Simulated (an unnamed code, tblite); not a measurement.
# MnN tetraethynylporphyrin (C28H12MnN5): which spin state is lowest

Is the singlet the ground state of MnN tetraethynylporphyrin (C28H12MnN5)? Other spin states are computed and compared level by level.

The runs use the unnamed code, Gaussian basis; as each input shows.

Plan: triplet, relaxed (GFN1-xTB, GFN2-xTB, PBE0-D4/def2-SVP, PBE-D4/def2-SVP, r2SCAN-D4/def2-SVP, HF/def2-SVP, BLYP-D4/def2-SVP, CAM-B3LYP-D4/def2-SVP, PBE+5HF/def2-SVP, PBE+10HF/def2-SVP, PBE+15HF/def2-SVP, PBE+35HF/def2-SVP, PBE+50HF/def2-SVP, HF/STO-3G); the singlet's energies come from earlier runs.

## (1) The geometry

The singlet was relaxed beforehand with r2SCAN-D4/def2-SVP.

46 atoms, charge 0, spin multiplicity 1.

Atoms are counted from 1 here; the program's logs count them from 0.

Bond lengths: C1–C2 1.219 Å, C1–H33 1.074 Å, C2–C3 1.424 Å, C3–C4 1.404 Å, C3–C31 1.404 Å, C4–C5 1.437 Å, C4–N8 1.375 Å, C5–C6 1.364 Å, C5–H34 1.088 Å, C6–C7 1.437 Å, C6–H35 1.088 Å, C7–N8 1.375 Å, C7–C9 1.404 Å, N8–Mn45 2.033 Å, C9–C10 1.424 Å, C9–C12 1.404 Å, C10–C11 1.219 Å, C11–H36 1.074 Å and more. Angles: C2–C1–H33 179.9°, C1–C2–C3 179.9°, C2–C3–C4 118.4°, C2–C3–C31 118.4°, C4–C3–C31 123.2°, C3–C4–C5 123.0°, C3–C4–N8 125.8°, C5–C4–N8 111.2°, C4–C5–C6 106.5°, C4–C5–H34 124.5°, C6–C5–H34 129.0°, C5–C6–C7 106.5°, C5–C6–H35 129.0°, C7–C6–H35 124.5°, C6–C7–N8 111.2°, C6–C7–C9 123.0°, N8–C7–C9 125.8°, C4–N8–C7 104.7° and more.

Formally the metal is d2. No spin-orbit coupling is included.

## (2) Relaxing the triplet

in.yaml reads:

```yaml
crystal:
  periodic: [false, false, false]
  atoms:
    - {symbol: C, position_ang: [3.363567, 5.071480, -0.037866]}
    - {symbol: C, position_ang: [2.687701, 4.057566, -0.034092]}
    - {symbol: C, position_ang: [1.899823, 2.871051, -0.029379]}
    - {symbol: C, position_ang: [2.560222, 1.631802, -0.033331]}
    - {symbol: C, position_ang: [3.991041, 1.507045, -0.070379]}
    - {symbol: C, position_ang: [4.262411, 0.170455, -0.068893]}
    - {symbol: C, position_ang: [2.993457, -0.502317, -0.031351]}
    - {symbol: N, position_ang: [1.953570, 0.397631, -0.020254]}
    - {symbol: C, position_ang: [2.868460, -1.900994, -0.025536]}
    - {symbol: C, position_ang: [4.056444, -2.686679, -0.023771]}
    - {symbol: C, position_ang: [5.073937, -3.357177, -0.020583]}
    - {symbol: C, position_ang: [1.629604, -2.562050, -0.032786]}
    - {symbol: C, position_ang: [1.504905, -3.992823, -0.073054]}
    - {symbol: C, position_ang: [0.168174, -4.264192, -0.073816]}
    - {symbol: C, position_ang: [-0.504725, -2.995298, -0.033715]}
    - {symbol: N, position_ang: [0.395332, -1.955557, -0.019755]}
    - {symbol: C, position_ang: [-1.903380, -2.869661, -0.027162]}
    - {symbol: C, position_ang: [-2.690175, -4.056901, -0.028567]}
    - {symbol: C, position_ang: [-3.363079, -5.072821, -0.029264]}
    - {symbol: C, position_ang: [-2.563993, -1.630430, -0.030887]}
    - {symbol: C, position_ang: [-3.994891, -1.505559, -0.066872]}
    - {symbol: C, position_ang: [-4.266182, -0.168874, -0.067081]}
    - {symbol: C, position_ang: [-2.997196, 0.503919, -0.031000]}
    - {symbol: N, position_ang: [-1.957412, -0.396190, -0.019223]}
    - {symbol: C, position_ang: [-2.871996, 1.902603, -0.027125]}
    - {symbol: C, position_ang: [-4.059156, 2.689534, -0.031412]}
    - {symbol: C, position_ang: [-5.074137, 3.363817, -0.035464]}
    - {symbol: C, position_ang: [-1.632971, 2.563527, -0.032693]}
    - {symbol: C, position_ang: [-1.508183, 3.994387, -0.071167]}
    - {symbol: C, position_ang: [-0.171442, 4.265777, -0.071720]}
    - {symbol: C, position_ang: [0.501280, 2.996830, -0.033710]}
    - {symbol: N, position_ang: [-0.398828, 1.956988, -0.020228]}
    - {symbol: H, position_ang: [3.960058, 5.965049, -0.039327]}
    - {symbol: H, position_ang: [4.682292, 2.346777, -0.099820]}
    - {symbol: H, position_ang: [5.226532, -0.333051, -0.097206]}
    - {symbol: H, position_ang: [5.971341, -3.947894, -0.016622]}
    - {symbol: H, position_ang: [2.344135, -4.684612, -0.103528]}
    - {symbol: H, position_ang: [-0.334779, -5.228474, -0.104586]}
    - {symbol: H, position_ang: [-3.956373, -5.968552, -0.028888]}
    - {symbol: H, position_ang: [-4.686712, -2.344849, -0.095070]}
    - {symbol: H, position_ang: [-5.230489, 0.334295, -0.095410]}
    - {symbol: H, position_ang: [-5.968956, 3.958433, -0.037282]}
    - {symbol: H, position_ang: [-2.347638, 4.685909, -0.100444]}
    - {symbol: H, position_ang: [0.331324, 5.230227, -0.101778]}
    - {symbol: Mn, position_ang: [-0.001747, 0.000823, 0.371802]}
    - {symbol: N, position_ang: [-0.001467, 0.001326, 1.850894]}
basis:
  gaussian: {orbitals: def2-SVP, fitting: {mean_field: def2-universal-jkfit}}
magnetization: {spin_polarized: true, initial_magnetization: 2}
hamiltonian: {xc: r2scan, dispersion: d4}
scf: {lower_state_search: "off"}
output: {orbitals: {seedname: orbitals}}
relax: {f_tol: 0.03, max_steps: 70}
```

On the command line:

```
$ dft run in.yaml --threads 2 --pin off --events-out ev --progress --plain --max-ram 22528MiB --backend cuda --devices 0, --max-vram 18GiB
```

The log of the run:

```text
Functional definition: r2SCAN
  name "r2SCAN"
  cite "Furness, Kaplan, Ning, Perdew & Sun, J. Phys. Chem. Lett. 11, 8208 (2020) doi:10.1021/acs.jpclett.0c02405"
  cite "Furness, Kaplan, Ning, Perdew & Sun, J. Phys. Chem. Lett. 11, 9248 (2020) doi:10.1021/acs.jpclett.0c03077"
  parent r2scan
  parameter k0 = 0.174
  parameter k1 = 0.065
  parameter a1 = 4.9479
  exchange = r2scan_x(k0 = k0, k1 = k1, a1 = a1)
  correlation = r2scan_c
these checks for a lower state are left out or cut short: stability, starts, cluster_reference, orbital_swaps, neighbouring_geometries, increment
2965 factors; integrals over basis functions are off by at most 1.8e-1 eV
mean field evaluation 1: about -67897.7919 eV, gradient 1.0e2 eV
mean field evaluation 2: about -67330.8288 eV, gradient 3.2e2 eV
mean field evaluation 4: about -67770.4638 eV, gradient 1.7e2 eV
mean field evaluation 8: about -67942.5893 eV, gradient 3.3e-1 eV
mean field evaluation 16: about -67942.7524 eV, gradient 4.4e-1 eV
mean field -67942.98694067 eV, -2496.8587166591 hartree, gradient 4.8e-6 eV, S^2 2.279525; 0 other end points of the search recorded, 0 dependent functions left out
the calculation of the forces begins
reference -67942.98697372 eV, -2496.8587178735 hartree; 121, 119 occupied and 432, 434 virtual orbitals, 2965 factors
relax step   1: F+E_penalty+E_count = -67943.76435666 eV  Δ(F+E_penalty+E_count) = +0.000e0 eV  max|allowed force component| = 1.972e0 eV/Å  Δτ_max = 0.0000 Å  (120 SCF iters, accepted)
these checks for a lower state are left out or cut short: stability, starts, cluster_reference, orbital_swaps, neighbouring_geometries, increment
2965 factors; integrals over basis functions are off by at most 1.8e-1 eV
mean field evaluation 32: about -67943.2629 eV, gradient 1.9e-3 eV
mean field -67943.26288984 eV, -2496.8688576039 hartree, gradient 5.2e-6 eV, S^2 2.314246; 0 other end points of the search recorded, 0 dependent functions left out
the calculation of the forces begins
reference -67943.26292313 eV, -2496.8688588275 hartree; 121, 119 occupied and 432, 434 virtual orbitals, 2965 factors
relax step   2: F+E_penalty+E_count = -67944.03332350 eV  Δ(F+E_penalty+E_count) = -2.690e-1 eV  max|allowed force component| = 1.059e0 eV/Å  Δτ_max = 0.1216 Å  (31 SCF iters, accepted)
these checks for a lower state are left out or cut short: stability, starts, cluster_reference, orbital_swaps, neighbouring_geometries, increment
2965 factors; integrals over basis functions are off by at most 1.8e-1 eV
mean field -67943.29987051 eV, -2496.8702166185 hartree, gradient 8.4e-6 eV, S^2 2.362498; 0 other end points of the search recorded, 0 dependent functions left out
the calculation of the forces begins
reference -67943.29990421 eV, -2496.8702178568 hartree; 121, 119 occupied and 432, 434 virtual orbitals, 2965 factors
relax step   3: F+E_penalty+E_count = -67944.06739579 eV  Δ(F+E_penalty+E_count) = -3.407e-2 eV  max|allowed force component| = 3.662e-1 eV/Å  Δτ_max = 0.0668 Å  (33 SCF iters, accepted)
these checks for a lower state are left out or cut short: stability, starts, cluster_reference, orbital_swaps, neighbouring_geometries, increment
2965 factors; integrals over basis functions are off by at most 1.8e-1 eV
mean field -67943.30600560 eV, -2496.8704420791 hartree, gradient 4.7e-6 eV, S^2 2.405560; 0 other end points of the search recorded, 0 dependent functions left out
the calculation of the forces begins
reference -67943.30603921 eV, -2496.8704433142 hartree; 121, 119 occupied and 432, 434 virtual orbitals, 2965 factors
relax step   4: F+E_penalty+E_count = -67944.07359756 eV  Δ(F+E_penalty+E_count) = -6.202e-3 eV  max|allowed force component| = 1.684e-1 eV/Å  Δτ_max = 0.0335 Å  (32 SCF iters, accepted)
these checks for a lower state are left out or cut short: stability, starts, cluster_reference, orbital_swaps, neighbouring_geometries, increment
2965 factors; integrals over basis functions are off by at most 1.8e-1 eV
mean field -67943.30705120 eV, -2496.8704805041 hartree, gradient 3.2e-6 eV, S^2 2.390849; 0 other end points of the search recorded, 0 dependent functions left out
the calculation of the forces begins
reference -67943.30708479 eV, -2496.8704817385 hartree; 121, 119 occupied and 432, 434 virtual orbitals, 2965 factors
relax step   5: F+E_penalty+E_count = -67944.07459333 eV  Δ(F+E_penalty+E_count) = -9.958e-4 eV  max|allowed force component| = 1.128e-2 eV/Å  Δτ_max = 0.0162 Å  (33 SCF iters, accepted)
Total energy: -67944.07462692 eV, -2496.8986883915 hartree
Atom 0 at     3.366642     5.083461    -0.053567 Å, force     0.001828     0.003371     0.000462 eV/Å
Atom 1 at     2.693333     4.067699    -0.045209 Å, force     0.004057     0.004713     0.000767 eV/Å
Atom 2 at     1.906597     2.880255    -0.033492 Å, force    -0.004093    -0.005361    -0.001184 eV/Å
Atom 3 at     2.588621     1.643241    -0.034131 Å, force     0.006067     0.002084     0.003061 eV/Å
Atom 4 at     4.022883     1.514516    -0.076328 Å, force    -0.005826     0.008715    -0.003603 eV/Å
Atom 5 at     4.294611     0.175578    -0.074880 Å, force    -0.001767    -0.010260    -0.003670 eV/Å
Atom 6 at     3.023981    -0.501986    -0.031964 Å, force     0.006210     0.000356     0.002800 eV/Å
Atom 7 at     1.995570     0.406114    -0.014242 Å, force    -0.010121    -0.001994    -0.002393 eV/Å
Atom 8 at     2.878100    -1.907002    -0.029225 Å, force    -0.005764     0.002999    -0.001492 eV/Å
Atom 9 at     4.065490    -2.693869    -0.038197 Å, force     0.005367    -0.002656     0.001442 eV/Å
Atom 10 at     5.081494    -3.366843    -0.043656 Å, force     0.002939    -0.002374    -0.000286 eV/Å
Atom 11 at     1.641027    -2.588931    -0.031984 Å, force     0.002140    -0.006701     0.002871 eV/Å
Atom 12 at     1.512308    -4.023173    -0.075110 Å, force     0.009651     0.005766    -0.003601 eV/Å
Atom 13 at     0.173375    -4.294876    -0.075779 Å, force    -0.010260     0.001939    -0.003613 eV/Å
Atom 14 at    -0.504215    -3.024260    -0.032934 Å, force    -0.000180    -0.006424     0.003021 eV/Å
Atom 15 at     0.403881    -1.995880    -0.013601 Å, force    -0.002038     0.010674    -0.002196 eV/Å
Atom 16 at    -1.909248    -2.878462    -0.030898 Å, force     0.003791     0.005520    -0.001358 eV/Å
Atom 17 at    -2.696015    -4.065902    -0.041362 Å, force    -0.003069    -0.004841     0.001198 eV/Å
Atom 18 at    -3.369085    -5.081827    -0.048425 Å, force    -0.002318    -0.003338    -0.000086 eV/Å
Atom 19 at    -2.591257    -1.641444    -0.032772 Å, force    -0.006063    -0.001949     0.002787 eV/Å
Atom 20 at    -4.025508    -1.512770    -0.075247 Å, force     0.005546    -0.009043    -0.003911 eV/Å
Atom 21 at    -4.297232    -0.173841    -0.075534 Å, force     0.001464     0.010755    -0.003635 eV/Å
Atom 22 at    -3.026609     0.503795    -0.033275 Å, force    -0.006599    -0.000978     0.003024 eV/Å
Atom 23 at    -1.998220    -0.404293    -0.014269 Å, force     0.010879     0.002044    -0.002324 eV/Å
Atom 24 at    -2.880767     1.908812    -0.032137 Å, force     0.005916    -0.003900    -0.000933 eV/Å
Atom 25 at    -4.068175     2.695607    -0.042889 Å, force    -0.004715     0.003789     0.000557 eV/Å
Atom 26 at    -5.083956     3.368890    -0.050441 Å, force    -0.003535     0.001990     0.000518 eV/Å
Atom 27 at    -1.643699     2.590754    -0.034912 Å, force    -0.002347     0.006030     0.002863 eV/Å
Atom 28 at    -1.515003     4.024957    -0.079039 Å, force    -0.008306    -0.006242    -0.003468 eV/Å
Atom 29 at    -0.176059     4.296606    -0.079523 Å, force     0.011281    -0.000528    -0.003867 eV/Å
Atom 30 at     0.501568     3.026034    -0.035623 Å, force    -0.001479     0.006690     0.002764 eV/Å
Atom 31 at    -0.406560     1.997693    -0.015672 Å, force     0.001980    -0.010933    -0.002153 eV/Å
Atom 32 at     3.960128     5.978979    -0.059301 Å, force     0.000453     0.000701    -0.000820 eV/Å
Atom 33 at     4.720002     2.349252    -0.113116 Å, force     0.003303     0.004774     0.001961 eV/Å
Atom 34 at     5.261993    -0.321444    -0.110286 Å, force     0.004914    -0.003062     0.002030 eV/Å
Atom 35 at     5.977110    -3.960201    -0.047019 Å, force     0.000675    -0.000442    -0.000781 eV/Å
Atom 36 at     2.347089    -4.720284    -0.111149 Å, force     0.004671    -0.003288     0.002149 eV/Å
Atom 37 at    -0.323609    -5.262228    -0.112451 Å, force    -0.003127    -0.004947     0.002129 eV/Å
Atom 38 at    -3.962464    -5.977421    -0.053229 Å, force    -0.000484    -0.000750    -0.000661 eV/Å
Atom 39 at    -4.722626    -2.347545    -0.111124 Å, force    -0.003332    -0.004812     0.002090 eV/Å
Atom 40 at    -5.264626     0.323114    -0.111625 Å, force    -0.004839     0.003128     0.001878 eV/Å
Atom 41 at    -5.979485     3.962364    -0.055454 Å, force    -0.000730     0.000512    -0.000798 eV/Å
Atom 42 at    -2.349749     4.722064    -0.115707 Å, force    -0.004849     0.003358     0.001899 eV/Å
Atom 43 at     0.320957     5.263935    -0.116739 Å, force     0.002913     0.004694     0.002118 eV/Å
Atom 44 at    -0.001360     0.001146     0.537582 Å, force    -0.000186     0.000195     0.006373 eV/Å
Atom 45 at    -0.001529     0.001911     2.056534 Å, force    -0.000019     0.000029    -0.003927 eV/Å
Dipole moment:     0.000086    -0.000100    -0.131780 e Å
Checks for a lower state left out: stability, starts, cluster_reference, orbital_swaps, neighbouring_geometries, increment
```

Wall time 69 s (1 × H100 (card shared with other runs) with 2 threads of AMD EPYC 7R13, shared host); peak host memory 1.2 GiB.

Along the way:

| step | energy from step 1 (eV) | largest force component (eV/Å) |
| --- | --- | --- |
| 1 | 0.0000 | 1.9715 |
| 2 | -0.2690 | 1.0591 |
| 3 | -0.3030 | 0.3662 |
| 4 | -0.3092 | 0.1684 |
| 5 | -0.3102 | 0.0113 |

Distances of close pairs at the start and the end, largest changes first:

| bond | before (Å) | after (Å) | change (Å) |
| --- | --- | --- | --- |
| N8–Mn45 | 2.033 | 2.111 | +0.078 |
| N24–Mn45 | 2.034 | 2.111 | +0.078 |
| N32–Mn45 | 2.034 | 2.111 | +0.077 |
| N16–Mn45 | 2.034 | 2.111 | +0.077 |
| Mn45–N46 | 1.479 | 1.519 | +0.040 |
| C3–C31 | 1.404 | 1.413 | +0.008 |
| C9–C12 | 1.404 | 1.413 | +0.008 |
| C3–C4 | 1.404 | 1.413 | +0.008 |

## (3) Triplet, first pass, PBE-D4/def2-SVP

start.molden holds the orbitals of an earlier run on this state, given as this run's starting guess.

in.yaml reads:

```yaml
crystal:
  periodic: [false, false, false]
  atoms:
    - {symbol: C, position_ang: [3.366642, 5.083461, -0.053567]}
    - {symbol: C, position_ang: [2.693333, 4.067699, -0.045209]}
    - {symbol: C, position_ang: [1.906597, 2.880255, -0.033492]}
    - {symbol: C, position_ang: [2.588621, 1.643241, -0.034131]}
    - {symbol: C, position_ang: [4.022883, 1.514516, -0.076328]}
    - {symbol: C, position_ang: [4.294611, 0.175578, -0.074880]}
    - {symbol: C, position_ang: [3.023981, -0.501986, -0.031964]}
    - {symbol: N, position_ang: [1.995570, 0.406114, -0.014242]}
    - {symbol: C, position_ang: [2.878100, -1.907002, -0.029225]}
    - {symbol: C, position_ang: [4.065490, -2.693869, -0.038197]}
    - {symbol: C, position_ang: [5.081494, -3.366843, -0.043656]}
    - {symbol: C, position_ang: [1.641027, -2.588931, -0.031984]}
    - {symbol: C, position_ang: [1.512308, -4.023173, -0.075110]}
    - {symbol: C, position_ang: [0.173375, -4.294876, -0.075779]}
    - {symbol: C, position_ang: [-0.504215, -3.024260, -0.032934]}
    - {symbol: N, position_ang: [0.403881, -1.995880, -0.013601]}
    - {symbol: C, position_ang: [-1.909248, -2.878462, -0.030898]}
    - {symbol: C, position_ang: [-2.696015, -4.065902, -0.041362]}
    - {symbol: C, position_ang: [-3.369085, -5.081827, -0.048425]}
    - {symbol: C, position_ang: [-2.591257, -1.641444, -0.032772]}
    - {symbol: C, position_ang: [-4.025508, -1.512770, -0.075247]}
    - {symbol: C, position_ang: [-4.297232, -0.173841, -0.075534]}
    - {symbol: C, position_ang: [-3.026609, 0.503795, -0.033275]}
    - {symbol: N, position_ang: [-1.998220, -0.404293, -0.014269]}
    - {symbol: C, position_ang: [-2.880767, 1.908812, -0.032137]}
    - {symbol: C, position_ang: [-4.068175, 2.695607, -0.042889]}
    - {symbol: C, position_ang: [-5.083956, 3.368890, -0.050441]}
    - {symbol: C, position_ang: [-1.643699, 2.590754, -0.034912]}
    - {symbol: C, position_ang: [-1.515003, 4.024957, -0.079039]}
    - {symbol: C, position_ang: [-0.176059, 4.296606, -0.079523]}
    - {symbol: C, position_ang: [0.501568, 3.026034, -0.035623]}
    - {symbol: N, position_ang: [-0.406560, 1.997693, -0.015672]}
    - {symbol: H, position_ang: [3.960128, 5.978979, -0.059301]}
    - {symbol: H, position_ang: [4.720002, 2.349252, -0.113116]}
    - {symbol: H, position_ang: [5.261993, -0.321444, -0.110286]}
    - {symbol: H, position_ang: [5.977110, -3.960201, -0.047019]}
    - {symbol: H, position_ang: [2.347089, -4.720284, -0.111149]}
    - {symbol: H, position_ang: [-0.323609, -5.262228, -0.112451]}
    - {symbol: H, position_ang: [-3.962464, -5.977421, -0.053229]}
    - {symbol: H, position_ang: [-4.722626, -2.347545, -0.111124]}
    - {symbol: H, position_ang: [-5.264626, 0.323114, -0.111625]}
    - {symbol: H, position_ang: [-5.979485, 3.962364, -0.055454]}
    - {symbol: H, position_ang: [-2.349749, 4.722064, -0.115707]}
    - {symbol: H, position_ang: [0.320957, 5.263935, -0.116739]}
    - {symbol: Mn, position_ang: [-0.001360, 0.001146, 0.537582]}
    - {symbol: N, position_ang: [-0.001529, 0.001911, 2.056534]}
basis:
  gaussian: {orbitals: def2-SVP, fitting: {mean_field: def2-universal-jkfit}, initial_orbitals: start.molden}
magnetization: {spin_polarized: true, initial_magnetization: 2}
hamiltonian: {xc: pbe, dispersion: d4}
output: {orbitals: {seedname: orbitals}}
```

Same command.

The log of the run (excerpt; [...] marks lines left out):

```text
Functional definition: PBE
  name "PBE"
  cite "Perdew, Burke & Ernzerhof, Phys. Rev. Lett. 77, 3865 (1996) doi:10.1103/PhysRevLett.77.3865"
  parent pbe
[...]
2965 factors; integrals over basis functions are off by at most 1.8e-1 eV
[...]
mean field -67914.31035804 eV, -2495.8048716851 hartree, gradient 2.6e-5 eV, S^2 2.126867; 7 other end points of the search recorded, 0 dependent functions left out
reference -67914.31045206 eV, -2495.8048751401 hartree; 121, 119 occupied and 432, 434 virtual orbitals, 2965 factors
Total energy: -67916.82750501 eV, -2495.8973751299 hartree
```

Run time: 65 s. Hardware: 1 × H100 (card shared with other runs) with 2 threads of AMD EPYC 7R13, shared host; peak host memory 1.6 GiB.

Report: HOMO -3.97 eV, LUMO -3.85 eV (over both spins); ⟨S²⟩ 2.127 (pure: 2.00); the next solution that the search met lies 0.546 eV higher.

## (4) Triplet, GFN1-xTB

Tight binding, by tblite at 300 K electronic temperature and without a spin-polarisation term:

```python
tblite.interface.Calculator('GFN1-xTB', numbers, positions, charge=0, uhf=2).singlepoint()
```

Energy -2274.3927 eV.

## (5) Triplet, GFN2-xTB

Tight binding, by tblite at 300 K electronic temperature and without a spin-polarisation term:

```python
tblite.interface.Calculator('GFN2-xTB', numbers, positions, charge=0, uhf=2).singlepoint()
```

Energy -2266.1876 eV.

## (6) Triplet, PBE0-D4/def2-SVP

Changes to in.yaml since step 3:

```diff
@@ -52,3 +52,4 @@
 magnetization: {spin_polarized: true, initial_magnetization: 2}
-hamiltonian: {xc: pbe, dispersion: d4}
+hamiltonian: {xc: pbe0, dispersion: d4}
+scf: {omitted_lower_state_checks: [starts]}
 output: {orbitals: {seedname: orbitals}}
```

Launched as before.

The log of the run (excerpt; [...] marks lines left out):

```text
Functional definition: PBE0
  name "PBE0"
  cite "Adamo & Barone, J. Chem. Phys. 110, 6158 (1999) doi:10.1063/1.478522"
  cite "Perdew, Burke & Ernzerhof, Phys. Rev. Lett. 77, 3865 (1996) doi:10.1103/PhysRevLett.77.3865"
  parent pbe
[...]
2965 factors; integrals over basis functions are off by at most 1.8e-1 eV
[...]
mean field -67914.69657088 eV, -2495.8190647451 hartree, gradient 2.4e-5 eV, S^2 2.640861; 0 other end points of the search recorded, 0 dependent functions left out
reference -67914.69664300 eV, -2495.8190673953 hartree; 121, 119 occupied and 432, 434 virtual orbitals, 2965 factors
Total energy: -67916.89977927 eV, -2495.9000311601 hartree
Checks for a lower state left out: starts
```

It took 14 s on 1 × H100 (card shared with other runs) with 2 threads of AMD EPYC 7R13, shared host; peak host memory 1.2 GiB.

HOMO -5.78 eV, LUMO -3.01 eV (over both spins); ⟨S²⟩ 2.641 (pure: 2.00). Doubts: spin contamination.

## (7) Triplet, PBE-D4/def2-SVP

Changes to in.yaml since step 6:

```diff
@@ -52,3 +52,3 @@
 magnetization: {spin_polarized: true, initial_magnetization: 2}
-hamiltonian: {xc: pbe0, dispersion: d4}
+hamiltonian: {xc: pbe, dispersion: d4}
 scf: {omitted_lower_state_checks: [starts]}
```

Launched as before.

The log of the run:

```text
Functional definition: PBE
  name "PBE"
  cite "Perdew, Burke & Ernzerhof, Phys. Rev. Lett. 77, 3865 (1996) doi:10.1103/PhysRevLett.77.3865"
  parent pbe
  parameter kappa = 0.804
  parameter beta = 0.06672455060314922
  exchange = pbe_x(kappa = kappa, mu = beta*pi^2/3)
  correlation = pbe_c(beta = beta)
these checks for a lower state are left out or cut short: starts
2965 factors; integrals over basis functions are off by at most 1.8e-1 eV
mean field evaluation 1: about -67913.4668 eV, gradient 1.1e1 eV
mean field evaluation 2: about -67914.2435 eV, gradient 1.1e0 eV
mean field evaluation 4: about -67914.3088 eV, gradient 3.0e-1 eV
mean field evaluation 8: about -67914.3104 eV, gradient 2.8e-5 eV
mean field -67914.31035804 eV, -2495.8048716851 hartree, gradient 2.8e-5 eV, S^2 2.126867; 0 other end points of the search recorded, 0 dependent functions left out
reference -67914.31045206 eV, -2495.8048751401 hartree; 121, 119 occupied and 432, 434 virtual orbitals, 2965 factors
Total energy: -67916.82750501 eV, -2495.8973751299 hartree
Checks for a lower state left out: starts
```

Wall time 11 s (1 × H100 (card shared with other runs) with 2 threads of AMD EPYC 7R13, shared host); peak host memory 1.2 GiB.

From the report: HOMO -3.97 eV, LUMO -3.85 eV (over both spins); ⟨S²⟩ 2.127 (pure: 2.00).

(Continued in part 2 of 2.)
